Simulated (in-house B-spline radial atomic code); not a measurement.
**Rn⁶⁰⁺: excited configurations**

Aim: the energies of several excited configurations of Rn⁶⁰⁺ above a reference configuration, each from its own self-consistent run.

The numbers are computed with in-house B-spline radial atomic code version 1 (Dirac-Hartree-Fock, average of configuration, Fermi nucleus, basis-set limit), except any that are marked as measured or tabulated.

## 1. What is computed

| Item | Value |
| --- | --- |
| element | radon (Z = 86) |
| charge | +60 |
| electrons | 26 |
| configuration | [Ar] 3d8 |
| Hamiltonian | Dirac-Coulomb |
| nucleus | Fermi, rms radius 5.691 fm |

Outer shells as boxes (Hund's rule):

[Ar] 3d8
```
[Ar] core
3d [↑↓][↑↓][↑↓][↑ ][↑ ]
```

The boxes draw the filling by Hund's rule, which heavy ions in jj coupling don't follow; these runs average over all states of the configuration.

Settings of the run:

```ini
Z = 86
electrons = 26.0
configuration = [Ar] 3d8
hamiltonian = dirac
method = hf
spin_polarised = False
nucleus = fermi
rms_radius = 5.6915
mass_number = 222
atomic_mass = 222.017576017
speed_of_light = 137.035999084
```

This reference run was done before. Its total energy is -20346.454089 hartree, and its levels are (the highest eight at most):

```
orbital  occupation  energy (eV)  <r> (bohr)
  2s1/2           2     -22012.5     0.06227
  2p1/2           2     -21316.7     0.05088
  2p3/2           4     -18540.4     0.06016
  3s1/2           2     -8058.73      0.1578
  3p1/2           2     -7757.52      0.1485
  3p3/2           4     -7078.75      0.1635
  3d3/2         3.2     -6637.67      0.1408
  3d5/2         4.8     -6493.42      0.1454
```

## 2. Run with [Ar] 3d7 5d1

Settings: those of step 1 with these lines changed.

```diff
@@ -2,3 +2,3 @@
 electrons = 26.0
-configuration = [Ar] 3d8
+configuration = [Ar] 3d7 5d1
 hamiltonian = dirac
```

Main fields of the result record, rounded:

```text
{
  "status": "converged",
  "scf [iteration, energy, orbital gradient]": [
    [1, -20103.0437273, 10.4],
    [2, -20185.4018918, 0.76],
    [3, -20186.037104, 0.34],
    [4, -20186.1670942, 0.152],
    [5, -20186.2000766, 0.0159],
    [6, -20186.2003956, 5.38e-05],
    [7, -20186.2003956, 6.59e-07]
  ],
  "energy [hartree]": {"total": -20186.2003956, "kinetic": 24394.0147558, "nuclear": -47219.9338333, "coulomb": 2896.43430446, "exact_exchange": -256.715622544},
  "breit [hartree]": {"gaunt": 29.70451, "retardation": -2.987176, "frequency_dependence": -0.6933503},
  "qed [hartree]": {"self_energy": 25.2239, "uehling": -5.715896, "wichmann_kroll": 0.2803778},
  "recoil [hartree]": 0.03203415,
  "total_with_corrections [hartree]": -20140.3559973,
  "orbitals [hartree, bohr; first row names the columns]": [
    ["name", "occ", "eps", "<r>"],
    ["1s1/2", 2.0, -3790.0449, 0.01504],
    ["2s1/2", 2.0, -813.65869, 0.062234],
    ["2p1/2", 2.0, -788.15977, 0.050856],
    ["2p3/2", 4.0, -686.05183, 0.060115],
    ["3s1/2", 2.0, -299.31426, 0.15727],
    ["3p1/2", 2.0, -288.33182, 0.14789],
    ["3p3/2", 4.0, -263.16955, 0.16279],
    ["3d3/2", 2.8, -247.53462, 0.14005],
    ["3d5/2", 4.2, -242.16923, 0.14456],
    ["5d3/2", 0.4, -80.934302, 0.51643],
    ["5d5/2", 0.6, -79.993023, 0.52326]
  ],
  "sum_r [bohr^k]": {"-1": 549.1551, "1": 3.278019, "2": 0.7376101},
  "energy_minus_base [hartree]": 160.253693,
  "energy_minus_base_with_corrections [hartree]": 160.059168
}
```

Run time: 0.42 s. Hardware: 1 thread, shared host.

energy_minus_base is the energy less that of the reference run.

## 3. Configuration [Ne] 3s2 3p5 3d9

Settings: those of step 2 with these lines changed.

```diff
@@ -2,3 +2,3 @@
 electrons = 26.0
-configuration = [Ar] 3d7 5d1
+configuration = [Ne] 3s2 3p5 3d9
 hamiltonian = dirac
```

Main fields:

```text
{
  "status": "converged",
  "scf [iteration, energy, orbital gradient]": [
    [1, -20231.0503962, 12.8],
    [2, -20317.2245309, 0.993],
    [3, -20318.0328005, 0.44],
    [4, -20318.1946027, 0.197],
    [5, -20318.2344577, 0.0233],
    [6, -20318.2349258, 8.3e-05],
    [7, -20318.2349258, 1.05e-06],
    [8, -20318.2349258, 2.5e-08]
  ],
  "energy [hartree]": {"total": -20318.2349259, "kinetic": 24496.084942, "nuclear": -47558.7485311, "coulomb": 3008.33087135, "exact_exchange": -263.902208093},
  "breit [hartree]": {"gaunt": 29.68869, "retardation": -2.984057, "frequency_dependence": -0.6746277},
  "qed [hartree]": {"self_energy": 25.16398, "uehling": -5.709403, "wichmann_kroll": 0.28},
  "recoil [hartree]": 0.03195274,
  "total_with_corrections [hartree]": -20272.4383912,
  "orbitals [hartree, bohr; first row names the columns]": [
    ["name", "occ", "eps", "<r>"],
    ["1s1/2", 2.0, -3785.6658, 0.015038],
    ["2s1/2", 2.0, -808.58344, 0.062257],
    ["2p1/2", 2.0, -783.08966, 0.050914],
    ["2p3/2", 4.0, -680.98127, 0.060212],
    ["3s1/2", 2.0, -295.58646, 0.15791],
    ["3p1/2", 1.6667, -284.91729, 0.14849],
    ["3p3/2", 3.3333, -260.03381, 0.1635],
    ["3d3/2", 3.6, -243.43235, 0.14098],
    ["3d5/2", 5.4, -238.15414, 0.14555]
  ],
  "sum_r [bohr^k]": {"-1": 553.0947, "1": 2.899102, "2": 0.4531745},
  "energy_minus_base [hartree]": 28.219163,
  "energy_minus_base_with_corrections [hartree]": 27.9767743
}
```

Run time: 0.41 s. Hardware: 1 thread, shared host.

Radial density 4πr²n(r) and radial functions P(r) = rR(r):

```
r (bohr)     4πr²n    3p3/2   3d5/2
 0.00104     16.85   0.0105  0.0001
 0.00145     26.42   0.0193  0.0001
 0.00202     40.19   0.0354  0.0003
 0.00281     58.70   0.0640  0.0009
 0.00392     81.49   0.1146  0.0023
 0.00546     105.0   0.2009  0.0059
 0.00762     122.7   0.3439  0.0147
  0.0106     127.1   0.5634  0.0356
  0.0148     117.7   0.8775  0.0844
  0.0206     109.4   1.2546  0.1904
  0.0288     123.5   1.5868  0.4087
  0.0401     151.2   1.6164  0.8013
  0.0559     148.5   1.0181  1.4116
  0.0779     117.2  -0.3364  2.1439
   0.109     117.8  -1.9655  2.6725
   0.151     114.6  -2.7318  2.5453
   0.211     53.03  -2.0918  1.6800
   0.294     8.058  -0.8601  0.6721
   0.410    0.2725  -0.1602  0.1325
   0.572  0.001202  -0.0102  0.0097
```

On the record's full grid the radial density has clear maxima near r = 0.011, 0.047, 0.13 bohr.

X-ray form factor of the spherical density:

```
sinθ/λ (1/Å)  f (electrons)
           0         26.000
         0.1         25.967
         0.2         25.867
         0.3         25.702
         0.4         25.473
         0.6         24.835
         0.8         23.978
           1         22.937
         1.4         20.456
         1.8         17.722
         2.5         13.184
           4          7.228
           6          4.730
```

## 4. Run with [Ne] 3s2 3p5 3d8 6p1

Settings: those of step 3 with these lines changed.

```diff
@@ -2,3 +2,3 @@
 electrons = 26.0
-configuration = [Ne] 3s2 3p5 3d9
+configuration = [Ne] 3s2 3p5 3d8 6p1
 hamiltonian = dirac
```

Main fields:

```text
{
  "status": "converged",
  "scf [iteration, energy, orbital gradient]": [
    [1, -20049.3633939, 12.9],
    [2, -20135.1729718, 0.965],
    [3, -20135.8802036, 0.432],
    [4, -20136.0238348, 0.195],
    [5, -20136.0599108, 0.0217],
    [6, -20136.0602845, 8.23e-05],
    [7, -20136.0602845, 8.51e-07]
  ],
  "energy [hartree]": {"total": -20136.0602845, "kinetic": 24315.2697006, "nuclear": -47079.7264516, "coulomb": 2882.77173626, "exact_exchange": -254.375269779},
  "breit [hartree]": {"gaunt": 29.45368, "retardation": -2.951971, "frequency_dependence": -0.676285},
  "qed [hartree]": {"self_energy": 25.17754, "uehling": -5.712237, "wichmann_kroll": 0.280144},
  "recoil [hartree]": 0.03193856,
  "total_with_corrections [hartree]": -20090.4574749,
  "orbitals [hartree, bohr; first row names the columns]": [
    ["name", "occ", "eps", "<r>"],
    ["1s1/2", 2.0, -3791.337, 0.015039],
    ["2s1/2", 2.0, -814.07787, 0.062224],
    ["2p1/2", 2.0, -788.65794, 0.050884],
    ["2p3/2", 4.0, -686.46633, 0.060162],
    ["3s1/2", 2.0, -299.43366, 0.15733],
    ["3p1/2", 1.6667, -288.86575, 0.14787],
    ["3p3/2", 3.3333, -263.74699, 0.16274],
    ["3d3/2", 3.2, -247.73635, 0.14014],
    ["3d5/2", 4.8, -242.38927, 0.14465],
    ["6p1/2", 0.33333, -59.539876, 0.75261],
    ["6p3/2", 0.66667, -57.171789, 0.78451]
  ],
  "sum_r [bohr^k]": {"-1": 547.5248, "1": 3.517178, "2": 1.09693},
  "energy_minus_base [hartree]": 210.393804,
  "energy_minus_base_with_corrections [hartree]": 209.957691
}
```

Wall time 0.48 s (1 thread, shared host).

## 5. Configuration [Ar] 3d7 6s1

Settings: those of step 4 with these lines changed.

```diff
@@ -2,3 +2,3 @@
 electrons = 26.0
-configuration = [Ne] 3s2 3p5 3d8 6p1
+configuration = [Ar] 3d7 6s1
 hamiltonian = dirac
```

Main fields:

```text
{
  "status": "converged",
  "scf [iteration, energy, orbital gradient]": [
    [1, -20083.3971703, 10.5],
    [2, -20165.8805001, 0.792],
    [3, -20166.4967853, 0.355],
    [4, -20166.6232032, 0.16],
    [5, -20166.6554217, 0.0162],
    [6, -20166.6557223, 4.84e-05],
    [7, -20166.6557224, 6.45e-07]
  ],
  "energy [hartree]": {"total": -20166.6557224, "kinetic": 24381.3530239, "nuclear": -47169.8838249, "coulomb": 2878.44709189, "exact_exchange": -256.572013296},
  "breit [hartree]": {"gaunt": 29.69772, "retardation": -2.982796, "frequency_dependence": -0.6928004},
  "qed [hartree]": {"self_energy": 25.25973, "uehling": -5.7241, "wichmann_kroll": 0.2807617},
  "recoil [hartree]": 0.03207394,
  "total_with_corrections [hartree]": -20120.7851419,
  "orbitals [hartree, bohr; first row names the columns]": [
    ["name", "occ", "eps", "<r>"],
    ["1s1/2", 2.0, -3790.7883, 0.01504],
    ["2s1/2", 2.0, -814.44938, 0.06223],
    ["2p1/2", 2.0, -788.9379, 0.050854],
    ["2p3/2", 4.0, -686.8277, 0.060111],
    ["3s1/2", 2.0, -299.99601, 0.15722],
    ["3p1/2", 2.0, -289.00981, 0.14784],
    ["3p3/2", 4.0, -263.82955, 0.16273],
    ["3d3/2", 2.8, -248.21749, 0.14],
    ["3d5/2", 4.2, -242.84677, 0.14452],
    ["6s1/2", 1.0, -60.823498, 0.75238]
  ],
  "sum_r [bohr^k]": {"-1": 548.5733, "1": 3.509086, "2": 1.062562},
  "energy_minus_base [hartree]": 179.798366,
  "energy_minus_base_with_corrections [hartree]": 179.630024
}
```

Run time: 0.41 s. Hardware: 1 thread, shared host.

## 6. Run with [Ne] 3s2 3p5 3d8 5f1

Settings: those of step 5 with these lines changed.

```diff
@@ -2,3 +2,3 @@
 electrons = 26.0
-configuration = [Ar] 3d7 6s1
+configuration = [Ne] 3s2 3p5 3d8 5f1
 hamiltonian = dirac
```

Main fields:

```text
{
  "status": "converged",
  "scf [iteration, energy, orbital gradient]": [
    [1, -20068.1061405, 12.9],
    [2, -20153.969869, 0.953],
    [3, -20154.6734963, 0.425],
    [4, -20154.8164848, 0.191],
    [5, -20154.8524375, 0.0214],
    [6, -20154.852807, 8.42e-05],
    [7, -20154.852807, 8.64e-07],
    [8, -20154.852807, 1.81e-08]
  ],
  "energy [hartree]": {"total": -20154.852807, "kinetic": 24330.6126505, "nuclear": -47133.2600218, "coulomb": 2902.39506286, "exact_exchange": -254.600498611},
  "breit [hartree]": {"gaunt": 29.41981, "retardation": -2.94768, "frequency_dependence": -0.6742545},
  "qed [hartree]": {"self_energy": 25.172, "uehling": -5.711822, "wichmann_kroll": 0.2801176},
  "recoil [hartree]": 0.03198118,
  "total_with_corrections [hartree]": -20109.2826533,
  "orbitals [hartree, bohr; first row names the columns]": [
    ["name", "occ", "eps", "<r>"],
    ["1s1/2", 2.0, -3790.6773, 0.015039],
    ["2s1/2", 2.0, -813.29717, 0.06222],
    ["2p1/2", 2.0, -787.89629, 0.050881],
    ["2p3/2", 4.0, -685.68665, 0.060159],
    ["3s1/2", 2.0, -298.64214, 0.15737],
    ["3p1/2", 1.6667, -288.06821, 0.1479],
    ["3p3/2", 3.3333, -262.96221, 0.16279],
    ["3d3/2", 3.2, -246.9419, 0.14017],
    ["3d5/2", 4.8, -241.5964, 0.1447],
    ["5f5/2", 0.42857, -76.94587, 0.49381],
    ["5f7/2", 0.57143, -76.611167, 0.4968]
  ],
  "sum_r [bohr^k]": {"-1": 548.1472, "1": 3.239398, "2": 0.7046904},
  "energy_minus_base [hartree]": 191.601282,
  "energy_minus_base_with_corrections [hartree]": 191.132512
}
```

It took 0.61 s on 1 thread, shared host.

## 7. Energies above the reference

| net move | configuration | energy above the reference (eV) | with Breit, QED, recoil (eV) | largest <r> (bohr) |
| --- | --- | --- | --- | --- |
| 3p → 3d | [Ne] 3s2 3p5 3d9 | 767.88 | 761.29 | 0.164 |
| 3d → 5d | [Ar] 3d7 5d1 | 4360.73 | 4355.43 | 0.523 |
| 3d → 6s | [Ar] 3d7 6s1 | 4892.56 | 4887.98 | 0.752 |
| 3p → 5f | [Ne] 3s2 3p5 3d8 5f1 | 5213.74 | 5200.98 | 0.497 |
| 3p → 6p | [Ne] 3s2 3p5 3d8 6p1 | 5725.11 | 5713.24 | 0.785 |

Quantum defects of the promoted electron, δ = n − ζ/√(−2ε) with ζ = 61 and ε its orbital energy in hartree:

| promotion | δ |
| --- | --- |
| 3d → 5d | 0.189 |
| 3d → 6s | 0.469 |
| 3p → 5f | 0.077 |
| 3p → 6p | 0.334 |

What this shows: The lowest of them is 3p → 3d at 767.88 eV and the highest 3p → 6p at 5725.11 eV. Of those tabulated, the defect is largest for 6s (0.47) and least for 5f (0.08); at this charge much of the defect is relativistic. Two partly filled shells share a symmetry and can mix in the average, which may lower the energy, for: 3d → 5d; 3p → 6p. These are averages over configurations, without correlation, not spectroscopic levels.
